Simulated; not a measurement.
# Bi2MoO6: properties at the relaxed cell, part 2 of 2

This session takes Bi2MoO6 and sets out to compute bands, density of states and charges and get the carriers' masses.

DFT PBE, scalar-relativistic, plane waves, PAW. The steps go on from the part before.

## (3) Band edges anywhere in the zone

File input.yaml:

```yaml
crystal:
  lattice:
    - [5.6772827483, 0.0, 0.0]
    - [0.0, 16.5039008352, 0.0]
    - [0.0, 0.0, 5.7051355166]
  atoms:
    - { symbol: Bi, position: [0.5281200188, 0.4240011082, 0.9325356874] }
    - { symbol: Bi, position: [0.4718799812, 0.5759988918, 0.4325356874] }
    - { symbol: Bi, position: [0.9718799812, 0.4240011082, 0.4325356874] }
    - { symbol: Bi, position: [0.0281200188, 0.5759988918, 0.9325356874] }
    - { symbol: Bi, position: [0.4715934979, 0.0761008574, 0.9396807157] }
    - { symbol: Bi, position: [0.5284065021, 0.9238991426, 0.4396807157] }
    - { symbol: Bi, position: [0.0284065021, 0.0761008574, 0.4396807157] }
    - { symbol: Bi, position: [0.9715934979, 0.9238991426, 0.9396807157] }
    - { symbol: Mo, position: [0.0018951723, 0.2498880546, -0.024676347] }
    - { symbol: Mo, position: [0.9981048277, 0.7501119454, 0.475323653] }
    - { symbol: Mo, position: [0.4981048277, 0.2498880546, 0.475323653] }
    - { symbol: Mo, position: [0.5018951723, 0.7501119454, -0.024676347] }
    - { symbol: O, position: [0.7157037147, 0.2163151384, 0.2764112169] }
    - { symbol: O, position: [0.2842962853, 0.7836848616, 0.7764112169] }
    - { symbol: O, position: [0.7842962853, 0.2163151384, 0.7764112169] }
    - { symbol: O, position: [0.2157037147, 0.7836848616, 0.2764112169] }
    - { symbol: O, position: [0.2671755911, 0.2835886302, 0.2916011805] }
    - { symbol: O, position: [0.7328244089, 0.7164113698, 0.7916011805] }
    - { symbol: O, position: [0.2328244089, 0.2835886302, 0.7916011805] }
    - { symbol: O, position: [0.7671755911, 0.7164113698, 0.2916011805] }
    - { symbol: O, position: [0.2340056296, 0.4993554943, 0.2203864397] }
    - { symbol: O, position: [0.7659943704, 0.5006445057, 0.7203864397] }
    - { symbol: O, position: [0.2659943704, 0.4993554943, 0.7203864397] }
    - { symbol: O, position: [0.7340056296, 0.5006445057, 0.2203864397] }
    - { symbol: O, position: [0.6102057684, 0.3492800763, 0.5762682463] }
    - { symbol: O, position: [0.3897942316, 0.6507199237, 1.0762682463] }
    - { symbol: O, position: [0.8897942316, 0.3492800763, 1.0762682463] }
    - { symbol: O, position: [0.1102057684, 0.6507199237, 0.5762682463] }
    - { symbol: O, position: [0.1076881535, 0.1503099289, 0.0822277907] }
    - { symbol: O, position: [0.8923118465, 0.8496900711, 0.5822277907] }
    - { symbol: O, position: [0.3923118465, 0.1503099289, 0.5822277907] }
    - { symbol: O, position: [0.6076881535, 0.8496900711, 0.0822277907] }
    - { symbol: O, position: [0.2672716095, 0.9997935432, 0.2280650697] }
    - { symbol: O, position: [0.7327283905, 0.0002064568, 0.7280650697] }
    - { symbol: O, position: [0.2327283905, 0.9997935432, 0.7280650697] }
    - { symbol: O, position: [0.7672716095, 0.0002064568, 0.2280650697] }
basis:
  ecutwfc: 420
kpoints:
  mp_grid: { grid: [6, 2, 6] }
  band_path: { path: [VBM, CBM], npoints: 2 }
hamiltonian:
  xc: pbe
scf:
  occupations: { method: gaussian, width: 0.02 }
output:
  forces: false
  stress: false
  eigenvalues: true
checkpoint:
  read: start.run
  write: ck
  compress: false
  write_wavefunctions: false
  write_every: 100000
```

Launch:

```console
dft run input.yaml --threads 8 --pin off --max-ram 22528MiB --backend cpu --events-out ev --progress --plain --runs-dir out
```

The program printed, shortened:

```text
[...]
SCF converged after 3 iterations
Free energy (F): -132613.924988 eV
[...]
E sigma→0 (E₀):  -132613.924988 eV
Fermi energy:    9.504169 eV
[...]
--- Band table (eV; the first three rows and the last of 32) ---
[...]
```

Run time: 4.6 min. Hardware: 8 threads of Intel Xeon Platinum 8259CL at 2.50GHz (Skylake/Cascade Lake), shared host; peak memory 6.9 GiB.

start.run is the saved state of the run that this one goes on from.

## (4) Eigenvalues a small step from each edge

Edit input.yaml of step 3 so:

```diff
@@ -46,3 +46,2 @@
   mp_grid: { grid: [6, 2, 6] }
-  band_path: { path: [VBM, CBM], npoints: 2 }
 hamiltonian:
@@ -55,2 +54,35 @@
   eigenvalues: true
+  eigenstates:
+    kpoints:
+      - [0.0, 0.0, 0.0]
+      - [0.018071352, 0.0, 0.0]
+      - [-0.018071352, 0.0, 0.0]
+      - [0.0, 0.052533548, 0.0]
+      - [0.0, -0.052533548, 0.0]
+      - [0.0, 0.0, 0.01816001]
+      - [0.0, 0.0, -0.01816001]
+      - [0.012778376, 0.037146828, 0.0]
+      - [-0.012778376, -0.037146828, 0.0]
+      - [0.012778376, 0.0, 0.012841066]
+      - [-0.012778376, 0.0, -0.012841066]
+      - [0.0, 0.037146828, 0.012841066]
+      - [0.0, -0.037146828, -0.012841066]
+      - [0.0104335, 0.030330258, 0.010484687]
+      - [-0.0104335, -0.030330258, -0.010484687]
+      - [0.0, 0.0, 0.0]
+      - [0.018071352, 0.0, 0.0]
+      - [-0.018071352, 0.0, 0.0]
+      - [0.0, 0.052533548, 0.0]
+      - [0.0, -0.052533548, 0.0]
+      - [0.0, 0.0, 0.01816001]
+      - [0.0, 0.0, -0.01816001]
+      - [0.012778376, 0.037146828, 0.0]
+      - [-0.012778376, -0.037146828, 0.0]
+      - [0.012778376, 0.0, 0.012841066]
+      - [-0.012778376, 0.0, -0.012841066]
+      - [0.0, 0.037146828, 0.012841066]
+      - [0.0, -0.037146828, -0.012841066]
+      - [0.0104335, 0.030330258, 0.010484687]
+      - [-0.0104335, -0.030330258, -0.010484687]
+    e_range: [-3.862716, 3.862716]
 checkpoint:
```

Launch:

```console
dft run input.yaml --threads 8 --pin off --max-ram 22528MiB --backend cpu --events-out ev --progress --plain --runs-dir out
```

The program printed:

```text
[... 34 lines left out ...]
SCF 1 converged in 3 iterations: F = -132613.924988 eV  dr2 = 3.64e-9
NSCF: frozen V_eff on 30 k-points
SCF converged after 3 iterations
Free energy (F): -132613.924988 eV
Harris-Foulkes:  -132613.924988 eV  (|F-HF|=7.74e-9)
Internal energy: -132613.924988 eV  (E = F + TS)
E sigma→0 (E₀):  -132613.924988 eV
Fermi energy:    9.504169 eV
--- Per-component energies (eV) ---
  E_band       = -1751.742019
  E_kinetic    = 8337.489323
  E_local      = -25530.717141  (includes V_loc(G=0)·N_el)
  E_nonlocal   = 6227.536103
  E_hartree    = 8623.952885
  E_xc         = -3710.785592
  E_vxc        = -4320.255560  (∫ρ·V_xc dr)
  E_paw        = -101893.694647  (= ΣΔE_a)
  E_vpaw       = -3713.754345  (= ΣTr[D̂ρ^β])
  E_aug_tail   = 0.054803  (compensation charges beyond the density's cutoff)
  E_ewald      = -24667.760723
  E_smearing   = -0.000000  (= −TS)
  E_closure    = 0.000000  (closes the sum)
  Σ components = -132613.924988   (vs F -132613.924988, Δ=0.00e0)
--- Band table (eV; the first three rows and the last of 32) ---
  k-point 0: bands = ["-53.2663", "-53.2663", "-53.2648", "-53.2648", "-27.5813", "-27.5813", "-27.5461", "-27.5461", "-27.4808", "-27.4808", "-27.4433", "-27.4433", "-27.4291", "-27.4290", "-27.4215", "-27.4215", "-13.6558", "-13.6489", "-13.6442", "-13.6423", "-13.6360", "-13.6346", "-13.4844", "-13.4816", "-13.4763", "-13.4756", "-13.4753", "-13.4744", "-13.4685", "-13.4674", "-13.4653", "-13.4580", "-13.4577", "-13.4507", "-13.4441", "-13.4370", "-13.4327", "-13.4259", "-13.4254", "-13.4177", "-13.4164", "-13.4152", "-13.4088", "-13.4085", "-13.4080", "-13.4032", "-13.4009", "-13.3983", "-13.3971", "-13.3942", "-13.3916", "-13.3900", "-13.3878", "-13.3862", "-13.3837", "-13.3801", "-9.8131", "-9.7144", "-9.2583", "-9.0621", "-8.7278", "-8.6368", "-8.5906", "-8.5824", "-8.5745", "-8.4687", "-8.4433", "-8.3857", "-8.2449", "-8.2410", "-8.1400", "-8.1112", "-8.0464", "-8.0394", "-8.0097", "-7.9016", "-7.8830", "-7.7157", "-7.4619", "-7.4531", "-1.4900", "-1.4573", "-1.2740", "-1.2582", "-1.0875", "-0.9695", "0.8686", "1.0256", "2.7390", "2.7828", "2.7851", "2.7947", "3.2860", "3.3095", "3.3217", "3.4949", "3.5064", "3.6623", "3.8108", "4.0533", "4.1372", "4.1732", "4.2368", "4.2510", "4.4058", "4.4534", "4.4803", "4.5077", "4.6450", "4.8823", "5.0894", "5.1621", "5.1758", "5.2131", "5.3303", "5.3321", "5.4150", "5.4503", "5.4678", "5.4901", "5.6413", "5.6678", "5.7557", "5.7996", "5.8000", "5.8018", "5.8043", "5.9108", "6.0370", "6.0933", "6.3949", "6.4848", "6.5069", "6.5516", "6.6492", "6.6962", "6.7748", "6.7990", "6.8109", "7.0749", "7.1106", "7.2260", "7.2374", "7.3272", "7.3793", "7.4927", "7.5331", "7.5384", "7.6044", "7.6298", "7.6412", "7.6609", "7.6690", "7.7049", "7.7530", "7.7707", "7.7915", "8.0294", "8.0995", "8.3228", "10.6855", "10.7585", "11.1817", "11.2294", "11.2992", "11.4430", "11.7454", "11.7541", "11.8160", "11.8374", "11.8421", "11.8776", "12.0101", "12.0428", "12.2069", "12.2222", "12.3373", "12.4523", "12.5316", "12.8532", "13.0792", "13.1165", "13.1571", "13.5452", "13.6385", "13.9190", "14.2755", "14.4271", "14.4400", "14.5465", "14.7730", "14.8203", "14.8777", "14.9849", "15.0904", "15.0989"]
  k-point 1: bands = ["-53.2662", "-53.2662", "-53.2649", "-53.2649", "-27.5789", "-27.5789", "-27.5484", "-27.5484", "-27.4783", "-27.4783", "-27.4458", "-27.4458", "-27.4287", "-27.4286", "-27.4221", "-27.4221", "-13.6527", "-13.6456", "-13.6435", "-13.6352", "-13.6313", "-13.6236", "-13.4854", "-13.4804", "-13.4776", "-13.4764", "-13.4732", "-13.4720", "-13.4718", "-13.4689", "-13.4649", "-13.4638", "-13.4558", "-13.4485", "-13.4417", "-13.4369", "-13.4345", "-13.4294", "-13.4245", "-13.4176", "-13.4165", "-13.4159", "-13.4104", "-13.4088", "-13.4082", "-13.4058", "-13.4026", "-13.4012", "-13.3991", "-13.3980", "-13.3964", "-13.3926", "-13.3916", "-13.3878", "-13.3862", "-13.3817", "-9.7435", "-9.6390", "-9.2129", "-9.0096", "-8.7975", "-8.6312", "-8.6027", "-8.5733", "-8.5545", "-8.4800", "-8.4280", "-8.4222", "-8.2672", "-8.2647", "-8.2112", "-8.1511", "-8.0916", "-8.0184", "-7.9795", "-7.9334", "-7.8618", "-7.7401", "-7.5042", "-7.4937", "-1.4644", "-1.4243", "-1.1154", "-1.1041", "-1.0824", "-1.0018", "0.7455", "0.8867", "2.8550", "2.8813", "2.8906", "2.8934", "3.3882", "3.4012", "3.4118", "3.4750", "3.5481", "3.6896", "3.8299", "3.8576", "4.0004", "4.1112", "4.1112", "4.2552", "4.4015", "4.5318", "4.5540", "4.6043", "4.7068", "4.8991", "4.9996", "5.0273", "5.0469", "5.0498", "5.0692", "5.1280", "5.1317", "5.3905", "5.4852", "5.5518", "5.5825", "5.7861", "5.8175", "5.8432", "5.8925", "6.0083", "6.0197", "6.0757", "6.1182", "6.1903", "6.3710", "6.3827", "6.4896", "6.5602", "6.6728", "6.6956", "6.7292", "6.7593", "6.8015", "6.9039", "7.1373", "7.2226", "7.3346", "7.3357", "7.3423", "7.3730", "7.4055", "7.5383", "7.5434", "7.5467", "7.5746", "7.6194", "7.6521", "7.7389", "7.7492", "7.7927", "7.8142", "7.9869", "8.0804", "8.2747", "10.7501", "10.7686", "11.1156", "11.2281", "11.2943", "11.6823", "11.7048", "11.7397", "11.7671", "11.8296", "11.9213", "11.9825", "12.0962", "12.1590", "12.3214", "12.3238", "12.3754", "12.4172", "12.7362", "13.0478", "13.0588", "13.2528", "13.2838", "13.3922", "13.7649", "14.0323", "14.3038", "14.3799", "14.4090", "14.4208", "14.6128", "14.7136", "14.7205", "14.8502", "14.9974", "15.0332"]
  k-point 2: bands = ["-53.2659", "-53.2659", "-53.2652", "-53.2652", "-27.5724", "-27.5724", "-27.5547", "-27.5547", "-27.4715", "-27.4715", "-27.4527", "-27.4527", "-27.4274", "-27.4274", "-27.4236", "-27.4236", "-13.6463", "-13.6420", "-13.6386", "-13.6337", "-13.6005", "-13.5928", "-13.5101", "-13.5026", "-13.4835", "-13.4781", "-13.4762", "-13.4709", "-13.4651", "-13.4625", "-13.4572", "-13.4556", "-13.4517", "-13.4443", "-13.4425", "-13.4357", "-13.4349", "-13.4284", "-13.4256", "-13.4237", "-13.4225", "-13.4177", "-13.4166", "-13.4159", "-13.4142", "-13.4085", "-13.4067", "-13.4057", "-13.4013", "-13.4008", "-13.3990", "-13.3988", "-13.3946", "-13.3922", "-13.3922", "-13.3860", "-9.5496", "-9.4261", "-9.0880", "-8.9969", "-8.8617", "-8.7782", "-8.7489", "-8.5103", "-8.4969", "-8.4911", "-8.4065", "-8.3633", "-8.3428", "-8.3280", "-8.3028", "-8.2536", "-8.1807", "-8.0261", "-7.9612", "-7.8925", "-7.8022", "-7.7999", "-7.6180", "-7.5919", "-1.3933", "-1.3344", "-1.1913", "-1.0903", "-0.6646", "-0.6245", "0.3964", "0.5030", "3.1209", "3.1466", "3.1851", "3.2073", "3.4485", "3.5546", "3.5634", "3.6141", "3.7070", "3.7259", "3.7541", "3.8488", "3.8542", "3.9166", "4.0411", "4.1735", "4.2608", "4.2970", "4.4930", "4.5383", "4.5610", "4.7324", "4.7389", "4.8064", "4.8097", "4.8288", "5.1067", "5.1118", "5.1463", "5.1588", "5.4504", "5.6426", "5.7526", "5.7846", "5.8172", "5.8485", "5.8542", "5.9695", "6.2616", "6.2712", "6.2969", "6.3642", "6.3687", "6.3833", "6.5009", "6.6288", "6.6615", "6.7297", "6.8195", "6.8771", "6.8827", "6.8860", "6.9592", "6.9695", "6.9968", "7.2339", "7.2846", "7.3024", "7.3473", "7.3956", "7.4371", "7.4911", "7.5335", "7.5855", "7.7089", "7.7429", "7.7665", "7.8376", "7.8827", "7.9068", "8.0461", "8.1532", "10.7779", "10.9052", "10.9219", "11.2637", "11.4081", "11.4629", "11.5456", "11.5971", "11.9885", "12.0188", "12.1236", "12.2585", "12.3552", "12.4091", "12.4507", "12.5132", "12.5769", "12.5867", "12.9268", "13.2031", "13.3136", "13.5621", "13.5726", "13.5957", "13.8649", "14.0336", "14.0665", "14.2187", "14.2331", "14.2794", "14.5158", "14.5461", "14.5514", "14.6389", "14.7321", "14.7327"]
  k-point 31: bands = ["-53.2655", "-53.2655", "-53.2655", "-53.2655", "-27.5672", "-27.5672", "-27.5672", "-27.5672", "-27.4599", "-27.4599", "-27.4599", "-27.4599", "-27.4241", "-27.4241", "-27.4241", "-27.4241", "-13.6000", "-13.6000", "-13.6000", "-13.6000", "-13.5921", "-13.5921", "-13.5921", "-13.5921", "-13.4681", "-13.4681", "-13.4681", "-13.4681", "-13.4607", "-13.4607", "-13.4607", "-13.4607", "-13.4547", "-13.4547", "-13.4547", "-13.4547", "-13.4474", "-13.4474", "-13.4474", "-13.4474", "-13.4129", "-13.4129", "-13.4129", "-13.4129", "-13.4059", "-13.4059", "-13.4059", "-13.4059", "-13.3961", "-13.3961", "-13.3961", "-13.3961", "-13.3896", "-13.3896", "-13.3896", "-13.3896", "-9.0152", "-9.0152", "-9.0152", "-9.0152", "-8.6535", "-8.6535", "-8.6535", "-8.6535", "-8.6087", "-8.6087", "-8.6087", "-8.6087", "-8.2722", "-8.2722", "-8.2722", "-8.2722", "-8.1409", "-8.1409", "-8.1409", "-8.1409", "-7.8579", "-7.8579", "-7.8579", "-7.8579", "-0.6669", "-0.6669", "-0.6669", "-0.6669", "-0.5661", "-0.5661", "-0.5661", "-0.5661", "2.8676", "2.8676", "2.8676", "2.8676", "3.4334", "3.4334", "3.4334", "3.4334", "3.8606", "3.8606", "3.8606", "3.8606", "4.3714", "4.3714", "4.3714", "4.3714", "4.6593", "4.6593", "4.6593", "4.6593", "5.0293", "5.0293", "5.0293", "5.0293", "5.3648", "5.3648", "5.3648", "5.3648", "5.5287", "5.5287", "5.5287", "5.5287", "5.7213", "5.7213", "5.7213", "5.7213", "5.7660", "5.7660", "5.7660", "5.7660", "5.9736", "5.9736", "5.9736", "5.9736", "6.2679", "6.2679", "6.2679", "6.2679", "6.6164", "6.6164", "6.6164", "6.6164", "6.7500", "6.7500", "6.7500", "6.7500", "6.9069", "6.9069", "6.9069", "6.9069", "7.6962", "7.6962", "7.6962", "7.6962", "7.9264", "7.9264", "7.9264", "7.9264", "8.0246", "8.0246", "8.0246", "8.0246", "11.2626", "11.2626", "11.2626", "11.2626", "11.4704", "11.4704", "11.4704", "11.4704", "11.9815", "11.9815", "11.9815", "11.9815", "12.9752", "12.9752", "12.9752", "12.9752", "13.1267", "13.1267", "13.1267", "13.1267", "13.6356", "13.6356", "13.6356", "13.6356", "13.7773", "13.7773", "13.7773", "13.7773", "13.9997", "13.9997", "13.9997", "13.9997", "14.7445", "14.7445", "14.7445", "14.7445"]
```

Wall time 95 s (8 threads of Intel Xeon Platinum 8259CL at 2.50GHz (Skylake/Cascade Lake), shared host); peak memory 5.6 GiB.

The search puts the valence top at k = (0.000, 0.000, 0.000) and the conduction bottom at (0.000, 0.000, 0.000), 2.36 eV apart.

Curvature masses (electron masses; step 0.02 1/Å; n/a where the band is flat or the point is no extremum):

| carrier | band | x | y | z | [110] | [101] | [011] | [111] |
| --- | --- | --- | --- | --- | --- | --- | --- | --- |
| hole | 160 | 3.62 | 1.63 | 2.68 | 2.25 | 3.14 | 2.05 | 2.40 |
| electron | 161 | 7.55 | 1.71 | 1.18 | 2.80 | 2.06 | 1.40 | 1.93 |

Spin-orbit coupling is left out. 

## (5) Summary of results

This closing draws on all 2 parts.

| quantity | value |
| --- | --- |
| gap | 2.36 eV, direct on the path |
| gap over the zone | 2.36 eV, direct |
| valence top, conduction bottom (fractional k) | (0.000, 0.000, 0.000), (0.000, 0.000, 0.000) |
| hole masses | 1.63 to 3.62 m0 along the directions sampled |
| electron masses | 1.18 to 7.55 m0 along the directions sampled |

The gap is 2.36 eV, with the valence top at Γ and the conduction bottom at Γ on the path. Of the projected weight, the top eV of the valence band is O 2p (88 %), and the lowest eV of the conduction band Mo 4d (52 %) and O 2p (33 %). Electron masses come out at 1.18 to 7.55 and hole masses at 1.63 to 3.62 m0. These cover the sampled directions only. Spin-orbit coupling is left out, which matters for the bands of Bi.
